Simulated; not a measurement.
# NbC: stress in a strained cell

NbC is deformed so: equal xx and yy strain of -3 %. What stress and forces result, by LAPW, PAW and all-electron datasets made for the crystal?

Computed with an electronic-structure code (DFT PBE, scalar-relativistic, unless a step's input says otherwise).

## 1. Starting point

Symmetry: Fm-3m, No. 225, cubic system. The conventional cell has a = 4.400 Å, b = 4.400 Å, c = 4.400 Å, α = 90.00°, β = 90.00°, γ = 90.00°. Around Nb (site symmetry m-3m) lie 6 C at 2.20 Å. C (site symmetry m-3m) has 6 Nb at 2.20 Å as nearest neighbours.

Coordinates:

```
CELL_PARAMETERS angstrom
0.00000 2.20000 2.20000
2.20000 0.00000 2.20000
2.20000 2.20000 0.00000
ATOMIC_POSITIONS crystal
Nb 0.00000 0.00000 0.00000
C 0.50000 0.50000 0.50000
```

Atoms are numbered in the order of the input: Nb1, C2.

## 2. The deformed structure

Space group Fm-3m before, I4/mmm after.

## 3. LAPW, all electrons

input.yaml

```yaml
crystal:
  lattice:
    - [0.0, 2.134, 2.2]
    - [2.134, 0.0, 2.2]
    - [2.134, 2.134, 0.0]
  atoms:
    - { symbol: Nb, position: [0.0, 0.0, 0.0] }
    - { symbol: C, position: [0.5, 0.5, 0.5] }
kpoints:
  mp_grid: { grid: [14, 14, 14] }
  band_path:
    path:
      - [0.0, 0.0, 0.0]
      - [0.0, 0.5, 0.5]
      - [0.25, 0.75, 0.5]
      - [0.0, 0.5, 0.0]
      - [0.0, 0.0, 0.0]
      - [0.5, 0.5, 0.0]
      - [0.3676125, 0.6323875, 0.0]
      - [-0.3676125, 0.3676125, 0.0]
      - [0.0, 0.0, 0.0]
    npoints: 5
scf:
  occupations: { method: fermi_dirac, width: 0.08 }
hamiltonian:
  xc: pbe
  pseudopotentials: { kind: all_electron, lapw: { basis_error: 0.00025 } }
output:
  forces: true
  stress: true
  eigenvalues: true
```

Started as:

```
> dft run input.yaml --threads 1 --pin off --max-ram 3072MiB --backend cpu --events-out ev --progress --plain --runs-dir out
```

What it wrote:

```text
LAPW: plane waves up to 9.799 Å⁻¹, error target 2.5e-4 eV per atom; small_component_spin mean_spin; C in spheres of 0.944 Å, 6 of its electrons in bands, Dirac shells []; Nb in spheres of 1.190 Å, 31 of its electrons in bands, Dirac shells []
Engine: dft
Pseudopotentials: kind: all_electron
Pseudopotential: Nb, LAPW, valence charge 31, Koelling and Harmon's equation, gaussian nucleus
Pseudopotential: C, LAPW, valence charge 6, Koelling and Harmon's equation, gaussian nucleus
Functional definition: PBE
  parameter kappa = 0.804
  parameter beta = 0.06672455060314922
  exchange = pbe_x(kappa = kappa, mu = beta*pi^2/3)
  correlation = pbe_c(beta = beta)
Crystal: 2 atoms, lattice volume = 20.037 Å³
Basis set: ecut = 365.8368882494549 eV, 331 PW (Γ), exchange–correlation at level 2
Bands: 23, of which v1, the nominal top of the filled ones, is band 19 counted from 1 (18 counted from 0)
Symmetry: 16 space group operations
Space group: I4/mmm (ITA 139), of the structure as read, at distance tolerance 2.7e-5 Å
k-points: 244 of 2744
Non-local potential: Nb, projectors of the file, none
Non-local potential: C, projectors of the file, none
Initial density: superposition of atomic densities (chi_scale 0.1, normalization cell, long waves kept (reshape's long-wave potential 0.00 eV rms))
Initial wavefunctions: plane waves of lowest kinetic energy (no species holds an atomic orbital)
Functional: x = pbe(κ = 0.804, μ = 0.2195149727645171), c = pbe(β = 0.06672455060314922)
iter 1 solved again at ethr=2.52e-2 eV; its pass at ethr=1.00e-1 eV (dr2=9.31e0 eV) is discarded
SCF iter   1: F=—  HF=-104986.967835 eV  |F-HF|=—  |Δ(HF+E_count)|=         —  Δρ=1.95e-1  dr2=9.31e0  ethr=2.52e-2  ⟨swp⟩=2.0  Hψ=36058  notcnv=0
preconditioner: auto → Kerker (q_TF=auto, 3.022 Å⁻¹)  [metal: Δε(μ)=0.006 eV  Ē_g=20.871 eV  σ=0.080 eV  W_gap=0.02  n_scr=14 (ndim 8)  ℏωp=32.1 eV  f_vac=0.000  D(μ)=0.64/eV (n_scr^D=0)]
iter 2 solved again at ethr=9.04e-4 eV; its pass at ethr=2.52e-2 eV (dr2=3.35e-1 eV) is discarded
SCF iter   2: F=—  HF=-104983.334970 eV  |F-HF|=—  |Δ(HF+E_count)|=    3.63e0  Δρ=3.85e-2  dr2=3.34e-1  ethr=9.04e-4  ⟨swp⟩=2.0  Hψ=28014  notcnv=0
SCF iter   3: F=—  HF=-104983.352165 eV  |F-HF|=—  |Δ(HF+E_count)|=         —  Δρ=3.73e-2  dr2=3.65e-1  ethr=9.03e-4  ⟨swp⟩=2.0  Hψ=17196  notcnv=0
the basis was enlarged: its passes take 231.8 KiB over the memory plan, 1 of 1 planned eigensolver slots
SCF iter   4: F=—  HF=-104983.334530 eV  |F-HF|=—  |Δ(HF+E_count)|=   1.76e-2  Δρ=8.29e-3  dr2=1.40e-2  ethr=9.03e-4  ⟨swp⟩=4.0  Hψ=48975  notcnv=0
automatic band count: the SCF goes on with 27 bands, as 23 were too few: the levels above may hold too much charge
SCF iter   5: F=—  HF=-104983.326442 eV  |F-HF|=—  |Δ(HF+E_count)|=   8.09e-3  Δρ=2.72e-3  dr2=1.25e-3  ethr=3.78e-5  ⟨swp⟩=2.0  Hψ=18269  notcnv=0
SCF iter   6: F=—  HF=-104983.326534 eV  |F-HF|=—  |Δ(HF+E_count)|=   9.22e-5  Δρ=1.06e-3  dr2=2.67e-4  ethr=3.38e-6  ⟨swp⟩=2.0  Hψ=18265  notcnv=0
SCF iter   7: F=—  HF=-104983.326505 eV  |F-HF|=—  |Δ(HF+E_count)|=   2.88e-5  Δρ=2.65e-4  dr2=1.40e-5  ethr=7.22e-7  ⟨swp⟩=2.0  Hψ=18265  notcnv=0
SCF iter   8: F=—  HF=-104983.326500 eV  |F-HF|=—  |Δ(HF+E_count)|=   5.00e-6  Δρ=5.55e-5  dr2=6.22e-7  ethr=3.78e-8  ⟨swp⟩=2.0  Hψ=18266  notcnv=0
SCF iter   9: F=—  HF=-104983.326500 eV  |F-HF|=—  |Δ(HF+E_count)|=   2.39e-8  Δρ=2.71e-5  dr2=1.72e-7  ethr=1.68e-9  ⟨swp⟩=2.0  Hψ=18265  notcnv=0
SCF iter  10: F=-104983.326500 eV  HF=-104983.326500 eV  |F-HF|=5.38e-10  |Δ(HF+E_count)|=   4.26e-8  Δρ=2.39e-6  dr2=8.94e-10  ethr=4.64e-10  ⟨swp⟩=2.0  Hψ=18265  notcnv=0
SCF 1 converged in 10 iterations: F = -104983.326500 eV  dr2 = 8.94e-10
NSCF: frozen V_eff on 41 k-points
SCF converged after 10 iterations
Free energy (F): -104983.326500 eV
Harris-Foulkes:  -104983.326500 eV  (|F-HF|=5.38e-10)
Internal energy: -104983.313662 eV  (E = F + TS)
E sigma→0 (E₀):  -104983.320081 eV
Entropy (-TS):   -0.012838 eV (-6.419 meV/atom)
Fermi energy:    23.218276 eV
--- Per-component energies (eV) ---
  E_band       = -4890.350753
  E_kinetic    = 108591.579550
  E_xc         = -3390.983709
  E_electrostatic = -210183.909503  (all electrons and nuclei)
  E_smearing   = -0.012838  (= −TS)
  E_closure    = 0.000000  (closes the sum)
  E_atoms      = -104963.180947  (free atoms, spherical and without spin; not in F)
  Σ components = -104983.326500   (vs F -104983.326500, Δ=0.00e0)
  Basis errors (estimates in eV, not in F): energy 9.7e-5 per atom: plane waves 8.9e-5 (5.0e-5 summed), levels above the bands 1.2e-97, relativity 1.4e-8, radial functions 7.9e-6, core shells 3.5e-12; eigenvalues (radial functions only) 5.2e-6; not estimated: angular momenta, meshes, grids; target (lapw.basis_error) 2.5e-4; muffin-tin radii C 0.944 Å, Nb 1.190 Å
--- Forces (eV/Å), atoms counted from 1 ---
  atom   1  Nb     0.00000000     0.00000000    -0.00000000
  atom   2  C      0.00000000     0.00000000    -0.00000000
  max |Σ_I F_I| component: 3.94e-30 eV/Å
--- Stress (GPa, compression-positive) ---
       54.951239       0.000000       0.000000
        0.000000      54.951239      -0.000000
        0.000000      -0.000000      28.963661
  P = ⅓ Tr σ = 46.2887 GPa (462.887 kbar)
--- Band table (eV; the first three rows and the last of 244) ---
  k-point 0: bands = ["-412.4146", "-320.3061", "-320.2935", "-320.2935", "-242.3390", "-169.8897", "-169.8884", "-169.8884", "-169.8796", "-169.8768", "-32.3649", "-7.9835", "-7.9822", "-7.9822", "9.2006", "21.4243", "21.8027", "21.8027", "22.7035", "22.9332", "22.9332", "23.4018", "23.8253", "32.1969", "33.1318", "47.1231", "47.1231"]
  k-point 1: bands = ["-412.4146", "-320.3061", "-320.2935", "-320.2935", "-242.3390", "-169.8897", "-169.8884", "-169.8884", "-169.8796", "-169.8768", "-32.3563", "-8.0495", "-7.9903", "-7.9864", "9.3539", "21.0073", "21.2682", "21.5325", "22.1684", "22.2896", "23.2447", "24.6239", "25.0312", "32.4266", "33.5008", "46.0510", "46.5066"]
  k-point 2: bands = ["-412.4146", "-320.3061", "-320.2935", "-320.2935", "-242.3390", "-169.8897", "-169.8884", "-169.8884", "-169.8796", "-169.8768", "-32.3324", "-8.2334", "-8.0103", "-7.9984", "9.7921", "19.9023", "20.2433", "20.4457", "22.4076", "22.5247", "23.7342", "26.2675", "26.7393", "32.9835", "34.4962", "44.1495", "44.8572"]
  k-point 243: bands = ["-412.4146", "-320.3061", "-320.2935", "-320.2935", "-242.3390", "-169.8897", "-169.8884", "-169.8884", "-169.8796", "-169.8768", "-32.1470", "-9.0479", "-8.3618", "-8.3618", "10.3781", "18.4020", "19.1177", "22.0109", "22.0109", "25.5366", "27.0247", "27.0247", "30.7299", "34.9959", "36.3569", "42.1464", "42.1464"]
```

Run time: 60 s. Hardware: 1 thread of Intel Xeon Platinum 8375C at 2.90GHz (Ice Lake), shared host; peak memory 0.89 GiB.

Read from it: pressure 46.29 GPa; no gap.

## 4. PAW with frozen cores

input.yaml

```yaml
crystal:
  lattice:
    - [0.0, 2.134, 2.2]
    - [2.134, 0.0, 2.2]
    - [2.134, 2.134, 0.0]
  atoms:
    - { symbol: Nb, position: [0.0, 0.0, 0.0] }
    - { symbol: C, position: [0.5, 0.5, 0.5] }
kpoints:
  mp_grid: { grid: [14, 14, 14] }
scf:
  occupations: { method: fermi_dirac, width: 0.08 }
hamiltonian:
  xc: pbe
  pseudopotentials: { kind: paw }
output:
  forces: true
  stress: true
  eigenvalues: true
  efg: { contact_densities: true }
  write_density: true
  write_potential: true
  elf: true
  volumetric_format: npy
```

Started as:

```
> dft run input.yaml --threads 1 --pin off --max-ram 3072MiB --backend cpu --events-out ev --progress --plain --runs-dir out
```

What it wrote:

```text
Nb: output.efg is read without spin–orbit coupling, which moves field gradients at and beside such atoms by some per cent and up to a factor of two; PAW files take it under magnetization.noncollinear and magnetization.spin_orbit
Engine: dft
Pseudopotentials: kind: paw
Pseudopotential: Nb, paw, valence charge 13, recommended cutoff 420 eV (normal)
Pseudopotential: C, paw, valence charge 4, recommended cutoff 420 eV (normal)
Functional definition: PBE
  parameter kappa = 0.804
  parameter beta = 0.06672455060314922
  exchange = pbe_x(kappa = kappa, mu = beta*pi^2/3)
  correlation = pbe_c(beta = beta)
Crystal: 2 atoms, lattice volume = 20.037 Å³
Basis set: ecut = 420 eV, 371 PW (Γ), exchange–correlation on 48×48×48 points (8 copies of the dense FFT grid, shifted against one another)
Bands: 13, of which v1, the nominal top of the filled ones, is band 9 counted from 1 (8 counted from 0)
Symmetry: 16 space group operations
Space group: I4/mmm (ITA 139), of the structure as read, at distance tolerance 2.7e-5 Å
k-points: 244 of 2744
Non-local potential: Nb, projectors of the file, l = 0: 3, l = 1: 2, l = 2: 2, l = 3: 1
Non-local potential: C, projectors of the file, l = 0: 2, l = 1: 2, l = 2: 1
PAW form: soft (Blöchl's): semilocal exchange-correlation on the pseudo side does not see the compensation charge
PAW one-centre angular grid: Nb, 590 points (default); XC on 64 Gauss nodes
PAW one-centre angular grid: C, 110 points (default); XC on 64 Gauss nodes
Initial density: superposition of atomic densities (neutral atoms: chi_scale 0, normalization atom), corrected by the library's trained network
Initial wavefunctions: pseudopotential atomic-orbital guess
Functional: x = pbe(κ = 0.804, μ = 0.2195149727645171), c = pbe(β = 0.06672455060314922)
SCF iter   1: F=—  HF=-4803.966929 eV  |F-HF|=—  |Δ(HF+E_count)|=         —  Δρ=2.29e-3  dr2=7.13e-4  ethr=1.77e-3  ⟨swp⟩=5.0  Hψ=16794  notcnv=0
preconditioner: auto → none  [metal: Δε(μ)=0.019 eV  Ē_g=10.330 eV  σ=0.080 eV  W_gap=0.06  n_scr=8 (ndim 8)  ℏωp=24.9 eV  f_vac=0.000  D(μ)=0.60/eV (n_scr^D=0)  sad-step TF]
SCF iter   2: F=—  HF=-4803.966741 eV  |F-HF|=—  |Δ(HF+E_count)|=   1.88e-4  Δρ=1.53e-3  dr2=3.87e-4  ethr=4.20e-6  ⟨swp⟩=1.7  Hψ=5633  notcnv=0
SCF iter   3: F=—  HF=-4803.966743 eV  |F-HF|=—  |Δ(HF+E_count)|=   2.22e-6  Δρ=3.28e-4  dr2=1.36e-5  ethr=2.28e-6  ⟨swp⟩=2.3  Hψ=4031  notcnv=0
SCF iter   4: F=—  HF=-4803.966739 eV  |F-HF|=—  |Δ(HF+E_count)|=   4.39e-6  Δρ=9.51e-5  dr2=4.94e-7  ethr=8.02e-8  ⟨swp⟩=2.0  Hψ=5045  notcnv=0
iter 5 did not close the SCF: its close was put off for the readings that it lacked (scf_convergence_deferred on its scf_iter line)
SCF iter   5: F=-4803.966739 eV  HF=-4803.966739 eV  |F-HF|=1.09e-8  |Δ(HF+E_count)|=   7.79e-7  Δρ=1.59e-5  dr2=2.67e-8  ethr=2.90e-9  ⟨swp⟩=2.0  Hψ=5268  notcnv=0
SCF iter   6: F=-4803.966739 eV  HF=-4803.966739 eV  |F-HF|=1.13e-9  |Δ(HF+E_count)|=   4.29e-9  Δρ=3.25e-6  dr2=1.66e-9  ethr=1.57e-10  ⟨swp⟩=4.8  Hψ=16258  notcnv=0
SCF 1 converged in 6 iterations: F = -4803.966739 eV  dr2 = 1.66e-9
SCF converged after 6 iterations
Free energy (F): -4803.966739 eV
Harris-Foulkes:  -4803.966739 eV  (|F-HF|=1.13e-9)
Internal energy: -4803.953892 eV  (E = F + TS)
E sigma→0 (E₀):  -4803.960316 eV
Entropy (-TS):   -0.012847 eV (-6.424 meV/atom)
Fermi energy:    21.193445 eV
--- Per-component energies (eV) ---
  E_band       = 5.373978
  E_kinetic    = 494.635497
  E_local      = -633.649756  (includes V_loc(G=0)·N_el)
  E_nonlocal   = 144.736222
  E_hartree    = 195.950567
  E_xc         = -228.256471
  E_vxc        = -278.769809  (∫ρ·V_xc dr)
  E_paw        = -3172.038094  (= ΣΔE_a)
  E_vpaw       = -113.479051  (= ΣTr[D̂ρ^β])
  E_aug_tail   = 0.000010  (compensation charges beyond the density's cutoff)
  E_ewald      = -1605.331867
  E_smearing   = -0.012847  (= −TS)
  E_closure    = 0.000000  (closes the sum)
  Σ components = -4803.966739   (vs F -4803.966739, Δ=0.00e0)
--- Forces (eV/Å), atoms counted from 1 ---
  atom   1  Nb    -0.00000000     0.00000000     0.00000000
  atom   2  C      0.00000000     0.00000000     0.00000000
  max |Σ_I F_I| component: 4.73e-30 eV/Å
--- Stress (GPa, compression-positive) ---
       54.996284       0.000000       0.000000
        0.000000      54.996284       0.000000
        0.000000       0.000000      29.003963
  P = ⅓ Tr σ = 46.3322 GPa (463.322 kbar)
--- PAW observables at the nuclei: V_zz in 10²¹ V/m², potentials from the cell's mean, atoms counted from 1 ---
  atom   1  Nb V_zz =    +6.214569   η = 0.0000   by run symmetry: allowed
            electrostatic potential = -6147.520322 V   contact ρ = 540912.749023 e/Å³
  atom   2  C  V_zz =    +0.476074   η = 0.0000   by run symmetry: allowed
            electrostatic potential = -429.460893 V   contact ρ = 869.473959 e/Å³
--- Band table (eV; the first three rows and the last of 244) ---
  k-point 0: bands = ["-34.3865", "-10.0082", "-10.0072", "-10.0072", "7.1750", "19.4001", "19.7783", "19.7783", "20.6791", "20.9103", "20.9103", "21.3795", "21.8037"]
  k-point 1: bands = ["-34.3780", "-10.0744", "-10.0151", "-10.0115", "7.3284", "18.9830", "19.2438", "19.5084", "20.1445", "20.2658", "21.2209", "22.6008", "23.0089"]
  k-point 2: bands = ["-34.3540", "-10.2583", "-10.0350", "-10.0233", "7.7668", "17.8777", "18.2187", "18.4214", "20.3834", "20.5003", "21.7103", "24.2437", "24.7165"]
  k-point 243: bands = ["-34.1682", "-11.0724", "-10.3868", "-10.3868", "8.3536", "16.3793", "17.0934", "19.9866", "19.9866", "23.5144", "24.9990", "24.9990", "28.7014"]
```

Wall time 5.2 s (1 thread of Intel Xeon Platinum 8375C at 2.90GHz (Ice Lake), shared host); peak memory 0.45 GiB.

Result: pressure 46.33 GPa; no gap; Vzz Nb1 6.21 (η = 0.00), C2 0.48 (η = 0.00) (10²¹ V/m²).

The fields are shown in the conventional cell of this run's space group, carried over from its grid by interpolation.

Density in a lattice plane of the grid's cell (edges 3.02 and 4.40 Å, at 0.000 of the third edge), which holds Nb and C.

Ten even steps from ' ' (0.17 e/Å³) to '@' (5.18 e/Å³):
```
@@@@@@**::..          ..::**@@@@
@@%%**==..              ..==**%%
++==--..                  ..--==
::....                      ....
                                
..                              
......                      ....
::::::..                  ..::::
----::::..              ..::::--
------::..              ..::----
----::::..              ..::::--
::::::..                  ..::::
......                      ....
..                              
                                
::....                      ....
++==--..                  ..--==
@@%%**==..              ..==**%%
@@@@@@**::..          ..::**@@@@
%%@@@@##--..          ..--##@@@@
```
Columns run along the first of these edges and rows up along the second, over one cell in 16 and 20 even steps from the bottom left corner. Atoms in the plane (fractional): Nb at (0.00, 0.00), C at (0.00, 0.50).

ELF in the same plane.

Ten even steps from '0' (0.01) to '9' (0.78):
```
4699731222137996
8998521222125899
9875311222113578
5432111222111234
2222222222222222
6666543222345666
9999864222468999
6799975323579997
1379985323589973
0169985333589961
1379985323589973
6799975323579997
9999864222468999
6666543222345666
2222222222222222
5432111222111234
9875311222113578
8998521222125899
4699731222137996
0389831232138983
```
Columns run along the first of these edges and rows up along the second, over one cell in 16 and 20 even steps from the bottom left corner. Atoms in the plane (fractional): Nb at (0.00, 0.00), C at (0.00, 0.50).

Both are smooth fields of the valence electrons: close to the nuclei they are not physical.

Maxima of ELF outside the ion cores: 0.78 in the shell around C, 0.7 Å from C; 0.78 beside C, off the lines to its neighbours, 0.8 Å from C.

[end of part 1 of 2]
